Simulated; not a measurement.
# Al3GaN4: sliding across a plane, part 2 of 2

Aim: for Al3GaN4, slide the crystal rigidly across a (0 0 1) plane.

DFT PBEsol, scalar-relativistic, plane waves, PAW. The steps go on from the part before.

## 6. f = 0.100

Contents of input.yaml:

```yaml
crystal:
  lattice:
    - [-5.0434079721, 0.0, -0.0001149904]
    - [0.0, -3.1300738967, 0.0]
    - [-0.0064725144, -0.3130073897, 10.8359838894]
  atoms:
    - { symbol: Al, position: [0.4997699583, 0.4291635217, 0.7083647831] }
    - { symbol: Al, position: [0.4997699583, 0.4791635217, 0.2083647831] }
    - { symbol: Al, position: [0.9990792961, 0.4957897204, 0.0421027963] }
    - { symbol: Al, position: [0.9990792961, 0.4457897204, 0.5421027963] }
    - { symbol: Al, position: [0.9989119344, 0.9209453682, 0.7905463175] }
    - { symbol: Al, position: [0.9989119344, 0.9709453682, 0.2905463175] }
    - { symbol: Ga, position: [0.5005782866, 0.9042199549, 0.9578004507] }
    - { symbol: Ga, position: [0.5005782866, 0.9542199549, 0.4578004507] }
    - { symbol: "N", position: [0.8888275252, 0.9042135375, 0.9578646251] }
    - { symbol: "N", position: [0.8888275252, 0.9542135375, 0.4578646251] }
    - { symbol: "N", position: [0.8775456762, 0.4291721068, 0.7082789324] }
    - { symbol: "N", position: [0.8775456762, 0.4791721068, 0.2082789324] }
    - { symbol: "N", position: [0.3748765205, 0.4955203823, 0.0447961772] }
    - { symbol: "N", position: [0.3748765205, 0.4455203823, 0.5447961772] }
    - { symbol: "N", position: [0.3768118028, 0.9212153582, 0.7878464176] }
    - { symbol: "N", position: [0.3768118028, 0.9712153582, 0.2878464176] }
basis:
  ecutwfc: 420
kpoints:
  mp_grid: { grid: [5, 7, 2] }
hamiltonian:
  xc: pbesol
scf:
  occupations: { method: gaussian, width: 0.05 }
output:
  forces: true
  stress: true
  eigenvalues: true
```

On the command line:

```
> dft run input.yaml --threads 2 --pin off --max-ram 5120MiB --backend cpu --events-out ev --progress --plain --runs-dir out
```

Standard output, cut to the lines that bear on the results:

```text
Warning: RAYON_NUM_THREADS=2 ignored (pool sized by the plan → 2); use --threads N
[...]
Pseudopotentials: kind: paw
Pseudopotential: Al, paw, valence charge 3, recommended cutoff 420 eV (normal), Al.paw
Pseudopotential: Ga, paw, valence charge 13, recommended cutoff 420 eV (normal), Ga.paw
Pseudopotential: N, paw, valence charge 5, recommended cutoff 420 eV (normal), N.paw
Functional definition: PBEsol
[...]
Crystal: 16 atoms, lattice volume = 171.059 Å³
Basis set: ecut = 420 eV, 3349 PW (Γ), exchange–correlation on 72×48×150 points (8 copies of the dense FFT grid, shifted against one another)
Bands: 58, of which v1, the nominal top of the filled ones, is band 42 counted from 1 (41 counted from 0)
Symmetry: 1 space group operations
Space group: P1 (ITA 1), of the structure as read, at distance tolerance 5.6e-5 Å
k-points: 36 of 70 (time reversal used)
[...]
SCF iter   7: F=-13679.933136 eV  HF=-13679.933136 eV  |F-HF|=5.75e-8  |Δ(HF+E_count)|=   3.56e-7  Δρ=6.65e-6  dr2=8.15e-8  ethr=1.19e-10  ⟨swp⟩=9.2  Hψ=8960  notcnv=0
[...]
SCF converged after 7 iterations
Free energy (F): -13679.933136 eV
[...]
E sigma→0 (E₀):  -13679.933136 eV
Fermi energy:    9.406843 eV
[...]
--- Forces (eV/Å), atoms counted from 1 ---
  atom   1  Al    -0.00837027     0.02592599    -0.00912566
  atom   2  Al     0.04398460     0.14105146    -0.00433813
  atom   3  Al    -1.57807238     4.91529219     2.53945008
  atom   4  Al     0.00238494    -0.00212865     0.00479102
  atom   5  Al     0.03447109    -0.14743412     0.02254141
  atom   6  Al    -0.01226403    -0.00728723     0.00624345
  atom   7  Ga    -1.60651247    -4.40527154    -2.40154471
  atom   8  Ga     0.00194371     0.00207072    -0.00312641
[...]
--- Stress (GPa, compression-positive) ---
        1.730634       0.172548       0.119770
        0.172542       5.950399       9.866263
        0.119752       9.866265       4.378469
  P = ⅓ Tr σ = 4.0198 GPa (40.198 kbar)
--- Band table (eV; the first three rows and the last of 36) ---
[...]
```

Wall time 8.6 s (2 threads of Intel Xeon 6975P-C (Granite Rapids), shared host); peak memory 0.6 GiB.

## 7. At f = 0.300

Contents of input.yaml:

```yaml
crystal:
  lattice:
    - [-5.0434079721, 0.0, -0.0001149904]
    - [0.0, -3.1300738967, 0.0]
    - [-0.0064725144, -0.939022169, 10.8359838894]
  atoms:
    - { symbol: Al, position: [0.4997699583, 0.2874905651, 0.7083647831] }
    - { symbol: Al, position: [0.4997699583, 0.4374905651, 0.2083647831] }
    - { symbol: Al, position: [0.9990792961, 0.4873691611, 0.0421027963] }
    - { symbol: Al, position: [0.9990792961, 0.3373691611, 0.5421027963] }
    - { symbol: Al, position: [0.9989119344, 0.7628361048, 0.7905463175] }
    - { symbol: Al, position: [0.9989119344, 0.9128361048, 0.2905463175] }
    - { symbol: Ga, position: [0.5005782866, 0.7126598648, 0.9578004507] }
    - { symbol: Ga, position: [0.5005782866, 0.8626598648, 0.4578004507] }
    - { symbol: "N", position: [0.8888275252, 0.7126406125, 0.9578646251] }
    - { symbol: "N", position: [0.8888275252, 0.8626406125, 0.4578646251] }
    - { symbol: "N", position: [0.8775456762, 0.2875163203, 0.7082789324] }
    - { symbol: "N", position: [0.8775456762, 0.4375163203, 0.2082789324] }
    - { symbol: "N", position: [0.3748765205, 0.4865611468, 0.0447961772] }
    - { symbol: "N", position: [0.3748765205, 0.3365611468, 0.5447961772] }
    - { symbol: "N", position: [0.3768118028, 0.7636460747, 0.7878464176] }
    - { symbol: "N", position: [0.3768118028, 0.9136460747, 0.2878464176] }
basis:
  ecutwfc: 420
kpoints:
  mp_grid: { grid: [5, 7, 2] }
hamiltonian:
  xc: pbesol
scf:
  occupations: { method: gaussian, width: 0.05 }
output:
  forces: true
  stress: true
  eigenvalues: true
```

On the command line:

```
> dft run input.yaml --threads 2 --pin off --max-ram 5120MiB --backend cpu --events-out ev --progress --plain --runs-dir out
```

Standard output, cut to the lines that bear on the results:

```text
Warning: RAYON_NUM_THREADS=2 ignored (pool sized by the plan → 2); use --threads N
[...]
[... 5 set-up lines as earlier in the session ...]
[...]
Crystal: 16 atoms, lattice volume = 171.059 Å³
Basis set: ecut = 420 eV, 3337 PW (Γ), exchange–correlation on 72×48×150 points (8 copies of the dense FFT grid, shifted against one another)
Bands: 58, of which v1, the nominal top of the filled ones, is band 42 counted from 1 (41 counted from 0)
[... 2 set-up lines as earlier in the session ...]
k-points: 36 of 70 (time reversal used)
[...]
SCF iter   9: F=-13662.284007 eV  HF=-13662.284007 eV  |F-HF|=2.68e-8  |Δ(HF+E_count)|=   1.79e-7  Δρ=4.18e-6  dr2=4.92e-8  ethr=1.19e-10  ⟨swp⟩=11.5  Hψ=8547  notcnv=0
[...]
SCF converged after 9 iterations
Free energy (F): -13662.284007 eV
[...]
E sigma→0 (E₀):  -13662.284007 eV
Fermi energy:    9.276762 eV
[...]
--- Forces (eV/Å), atoms counted from 1 ---
  atom   1  Al    -0.06260123     0.04710741    -0.04802034
  atom   2  Al     0.29199460     0.25303133     0.06789795
  atom   3  Al   -24.11039612    26.49567423    38.96687827
  atom   4  Al     0.00344052    -0.00979481     0.06452864
  atom   5  Al     0.30431211    -0.28738182     0.11904808
  atom   6  Al    -0.08305016    -0.01731101     0.12115455
  atom   7  Ga   -22.68062400   -21.63690897   -33.91132559
  atom   8  Ga     0.01803617     0.00778247     0.04265281
[...]
--- Stress (GPa, compression-positive) ---
       26.247251      -0.886054      -0.293503
       -0.886050      28.599239      45.530061
       -0.293512      45.530066      64.743873
  P = ⅓ Tr σ = 39.8635 GPa (398.635 kbar)
--- Band table (eV; the first three rows and the last of 36) ---
[...]
```

Run time: 9.3 s. Hardware: 2 threads of Intel Xeon 6975P-C (Granite Rapids), shared host; peak memory 0.6 GiB.

## 8. f = 0.500

Contents of input.yaml:

```yaml
crystal:
  lattice:
    - [-5.0434079721, 0.0, -0.0001149904]
    - [0.0, -3.1300738967, 0.0]
    - [-0.0064725144, -1.5650369484, 10.8359838894]
  atoms:
    - { symbol: Al, position: [0.4997699583, 0.1458176085, 0.7083647831] }
    - { symbol: Al, position: [0.4997699583, 0.3958176084, 0.2083647831] }
    - { symbol: Al, position: [0.9990792961, 0.4789486018, 0.0421027963] }
    - { symbol: Al, position: [0.9990792961, 0.2289486018, 0.5421027963] }
    - { symbol: Al, position: [0.9989119344, 0.6047268412, 0.7905463175] }
    - { symbol: Al, position: [0.9989119344, 0.8547268412, 0.2905463175] }
    - { symbol: Ga, position: [0.5005782866, 0.5210997746, 0.9578004507] }
    - { symbol: Ga, position: [0.5005782866, 0.7710997746, 0.4578004507] }
    - { symbol: "N", position: [0.8888275252, 0.5210676875, 0.9578646251] }
    - { symbol: "N", position: [0.8888275252, 0.7710676874, 0.4578646251] }
    - { symbol: "N", position: [0.8775456762, 0.1458605338, 0.7082789324] }
    - { symbol: "N", position: [0.8775456762, 0.3958605338, 0.2082789324] }
    - { symbol: "N", position: [0.3748765205, 0.4776019114, 0.0447961772] }
    - { symbol: "N", position: [0.3748765205, 0.2276019114, 0.5447961772] }
    - { symbol: "N", position: [0.3768118028, 0.6060767912, 0.7878464176] }
    - { symbol: "N", position: [0.3768118028, 0.8560767912, 0.2878464176] }
basis:
  ecutwfc: 420
kpoints:
  mp_grid: { grid: [5, 7, 2] }
hamiltonian:
  xc: pbesol
scf:
  occupations: { method: gaussian, width: 0.05 }
output:
  forces: true
  stress: true
  eigenvalues: true
```

On the command line:

```
> dft run input.yaml --threads 2 --pin off --max-ram 5120MiB --backend cpu --events-out ev --progress --plain --runs-dir out
```

Standard output, cut to the lines that bear on the results:

```text
Warning: crystal.symmetry: narrowed to the stabiliser of the k-point mesh — unitary ops 2 → 1; excluded 1 operation that carries a point of the 5×7×2 mesh (shift [0, 0, 0]) off the mesh (the run samples exactly the mesh kpoints.mp_grid names, as under crystal.symmetry.detect: false, and [...]
Warning: RAYON_NUM_THREADS=2 ignored (pool sized by the plan → 2); use --threads N
[...]
[... 5 set-up lines as earlier in the session ...]
[...]
Crystal: 16 atoms, lattice volume = 171.059 Å³
Basis set: ecut = 420 eV, 3333 PW (Γ), exchange–correlation on 72×48×150 points (8 copies of the dense FFT grid, shifted against one another)
Bands: 58, of which v1, the nominal top of the filled ones, is band 42 counted from 1 (41 counted from 0)
[... 1 set-up line as earlier in the session ...]
[...]
SCF iter  10: F=-13637.733403 eV  HF=-13637.733403 eV  |F-HF|=3.07e-9  |Δ(HF+E_count)|=   6.70e-8  Δρ=2.33e-6  dr2=1.31e-8  ethr=1.19e-10  ⟨swp⟩=11.5  Hψ=8956  notcnv=0
[...]
SCF converged after 10 iterations
Free energy (F): -13637.733403 eV
[...]
E sigma→0 (E₀):  -13637.733403 eV
Fermi energy:    9.416790 eV
[...]
--- Forces (eV/Å), atoms counted from 1 ---
  atom   1  Al    -0.07823770     0.00003193    -0.01391983
  atom   2  Al     0.44826914    -0.00002884     0.32748494
  atom   3  Al   -60.24521933     0.00001206    97.94540796
  atom   4  Al    -0.00547078     0.00004052     0.16033945
  atom   5  Al     0.58182057     0.00000248    -0.08475644
  atom   6  Al    -0.12315686    -0.00000183     0.28717385
  atom   7  Ga   -51.55878539     0.00010408   -77.53281695
  atom   8  Ga     0.01683757     0.00000625     0.14584676
[...]
--- Stress (GPa, compression-positive) ---
       63.593536      -0.000070      -5.952996
       -0.000070       2.514953       0.000712
       -5.952936       0.000712     155.887437
  P = ⅓ Tr σ = 73.9986 GPa (739.986 kbar)
--- Band table (eV; the first three rows and the last of 36) ---
[...]
```

It took 12 s on 2 threads of Intel Xeon 6975P-C (Granite Rapids), shared host; peak memory 0.61 GiB.

## 9. Results of the scan

All points in order; energies are free energies above the reference cell:

| f | γ (mJ/m²) | shear traction (GPa) | gap on the mesh (eV) |
| --- | --- | --- | --- |
| 0.000 | 0 | 0.0 | 3.48 |
| 0.100 | 1463 | 100.6 | 3.40 |
| 0.200 | 7101 | 275.8 | 3.25 |
| 0.300 | 19376 | 501.5 | 3.17 |
| 0.400 | 35904 | 479.2 | 2.77 |
| 0.500 | 44292 | 0.0 | 2.54 |

Not run, since symmetry makes them alike: 0.600 repeats 0.400, 0.800 repeats 0.200, 0.700 repeats 0.300, 0.900 repeats 0.100. Energy, pressure and gap are the same there.

## 10. Summary of results

What follows sums up all 2 parts.

| quantity | value |
| --- | --- |
| highest fault energy sampled | 44292 mJ/m² at f = 0.500 |
| largest shear traction sampled | 501.5 GPa |

What this shows: Of the points run, the one at f = 0.500 is highest, 44292 mJ/m². The values are for rigid blocks: relaxation normal to the plane would bring them down. The gap on the mesh stays between 2.54 and 3.48 eV. Where forces pass 15 eV/Å atoms stand far too close, the PAW spheres overlap strongly and those numbers are rough.
